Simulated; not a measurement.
# HfZn2 (Fd-3m): frozen displacement of one atom from a Python script

Wanted for HfZn2 (Fd-3m): a frozen displacement of one atom.

Computed with an electronic-structure code through its Python package. Level of theory: DFT PBEsol+D3(BJ) with three-body term, plane waves, PAW.

## (1) The system

It takes space group Fd-3m (No. 227, cubic). Conventional cell: a = 7.320 Å, b = 7.320 Å, c = 7.320 Å, α = 90.00°, β = 90.00°, γ = 90.00°. Around Hf (site symmetry -43m) lie 12 Zn at 3.03 Å and 4 Hf at 3.17 Å. Around Zn (site symmetry -3m) lie 6 Zn at 2.59 Å and 6 Hf at 3.03 Å.

No structure file is read: the coordinates are typed or built in the script.

## (2) Script

hfzn2_push.py reads:

```python
"""Energy and force of HfZn2 as one atom is pushed off its site."""

import warnings

import dft
import numpy as np

warnings.simplefilter("ignore", dft.DeckWarning)

vectors = np.array([
    [0.0, 3.66, 3.66],
    [3.66, 0.0, 3.66],
    [3.66, 3.66, 0.0],
])
cell = (
    dft.Lattice.of(vectors)
    .atom("Hf", (0.0, 0.0, 0.0))
    .atom("Hf", (0.25, 0.25, 0.25))
    .atom("Zn", (0.625, 0.625, 0.625))
    .atom("Zn", (0.125, 0.625, 0.625))
    .atom("Zn", (0.625, 0.625, 0.125))
    .atom("Zn", (0.625, 0.125, 0.625))
)

inverse = np.linalg.inv(np.array(cell.lattice.vectors))
home = np.array(cell.sites[3].position)
values = np.linspace(-0.1, 0.1, 5)
energies, pulls = [], []
for shift in values:
    moved = cell.move(3, to=home + shift * inverse[2])
    calc = (
        moved.calculation()
        .basis(420)
        .occupations(dft.OccupationsMethod.FERMI_DIRAC, width=0.1)
        .kpoints(6, 6, 6)
        .functional(dft.Functional.PBESOL, dispersion="d3bjatm")
        .forces()
    )
    summary = calc.run(threads=1, pin="off").report
    energies.append(summary["free_energy_ev"])
    pulls.append(summary["forces_ev_ang"][3][2])

# the force is minus the slope of the free energy
print("shift (A)   dE (eV)   force along z (eV/A)")
for shift, e, f in zip(values, energies, pulls):
    print(f"{shift:8.3f} {e - energies[2]:10.5f} {f:12.4f}")
print(f"stiffness from energies {2 * np.polyfit(values, energies, 2)[0]:.3f}, from forces {-np.polyfit(values, pulls, 1)[0]:.3f} eV/A^2")
```

## (3) What the engine is handed

The package turns the script's settings into the engine's input (first run):

```yaml
crystal:
  lattice:
    - [0.0, 3.66, 3.66]
    - [3.66, 0.0, 3.66]
    - [3.66, 3.66, 0.0]
  atoms:
    - { symbol: Hf, position: [0.0, 0.0, 0.0] }
    - { symbol: Hf, position: [0.25, 0.25, 0.25] }
    - { symbol: Zn, position: [0.625, 0.625, 0.625] }
    - { symbol: Zn, position: [0.11133879781420765, 0.6113387978142076, 0.6386612021857924] }
    - { symbol: Zn, position: [0.625, 0.625, 0.125] }
    - { symbol: Zn, position: [0.625, 0.125, 0.625] }
basis:
  ecutwfc: 420.0
kpoints:
  mp_grid:
    grid: [6, 6, 6]
hamiltonian:
  xc: pbesol
  dispersion: d3bjatm
scf:
  occupations:
    method: fermi_dirac
    width: 0.1
output:
  forces: true
```

## (4) The run

Started as:

```console
$ python hfzn2_push.py
```

Output:

```text
shift (A)   dE (eV)   force along z (eV/A)
  -0.100    0.02909       0.5842
  -0.050    0.00725       0.2902
   0.000    0.00000      -0.0000
   0.050    0.00725      -0.2902
   0.100    0.02909      -0.5842
stiffness from energies 5.820, from forces 5.835 eV/A^2
```

It took 2.5 min on 1 thread of Intel Xeon Platinum 8259CL at 2.50GHz (Skylake/Cascade Lake), shared host; peak memory 0.64 GiB.

## (5) Inputs of later runs

The engine's inputs for some of the other runs:

Run 2, against run 1:

```diff
@@ -10 +10 @@
-    - { symbol: Zn, position: [0.11133879781420765, 0.6113387978142076, 0.6386612021857924] }
+    - { symbol: Zn, position: [0.11816939890710383, 0.6181693989071039, 0.6318306010928961] }
```

Run 3, against run 1:

```diff
@@ -10 +10 @@
-    - { symbol: Zn, position: [0.11133879781420765, 0.6113387978142076, 0.6386612021857924] }
+    - { symbol: Zn, position: [0.125, 0.625, 0.625] }
```

Run 4, against run 1:

```diff
@@ -10 +10 @@
-    - { symbol: Zn, position: [0.11133879781420765, 0.6113387978142076, 0.6386612021857924] }
+    - { symbol: Zn, position: [0.13183060109289618, 0.6318306010928961, 0.6181693989071039] }
```

## (6) The engine's runs

One row for each of the 5 runs:

```
run  shift of atom 4 from run 1 (Å)  energy from run 3 (meV/atom)  SCF cycles  CPU time (s)
  1                           0.000                          4.85           9            35
  2                           0.050                          1.21           9            34
  3                           0.100                          0.00           9           5.6
  4                           0.150                          1.21           9            35
  5                           0.200                          4.85           9            35
```

Energies are free energies F = E - TS of the smeared occupations. 

## (7) Outcome

| quantity | value |
| --- | --- |
| runs compared | 5 |
| range of energy | 4.85 meV/atom |
| lowest point, shift of atom 4 from run 1 (Å) | 0.100 |

In words: The curvature of the energy gives 5.820 eV/Å² and the slope of the force 5.835 eV/Å², a positive curvature. Notes:
- For a metal this k-point mesh is coarse: on a finer one energies can move by several to tens of meV an atom and pressures by half a GPa or more, differences at one mesh by less.
- In a metal a curvature from energy changes of a few meV or less hangs on mesh and smearing, in size and even in sign.
- Spin-orbit coupling, which matters for elements this heavy, is left out.
- All periodic images of the atom move with it, so the curvature is one diagonal element of the zone-centre force constants and no normal mode; a positive value doesn't exclude soft modes in which several atoms move.
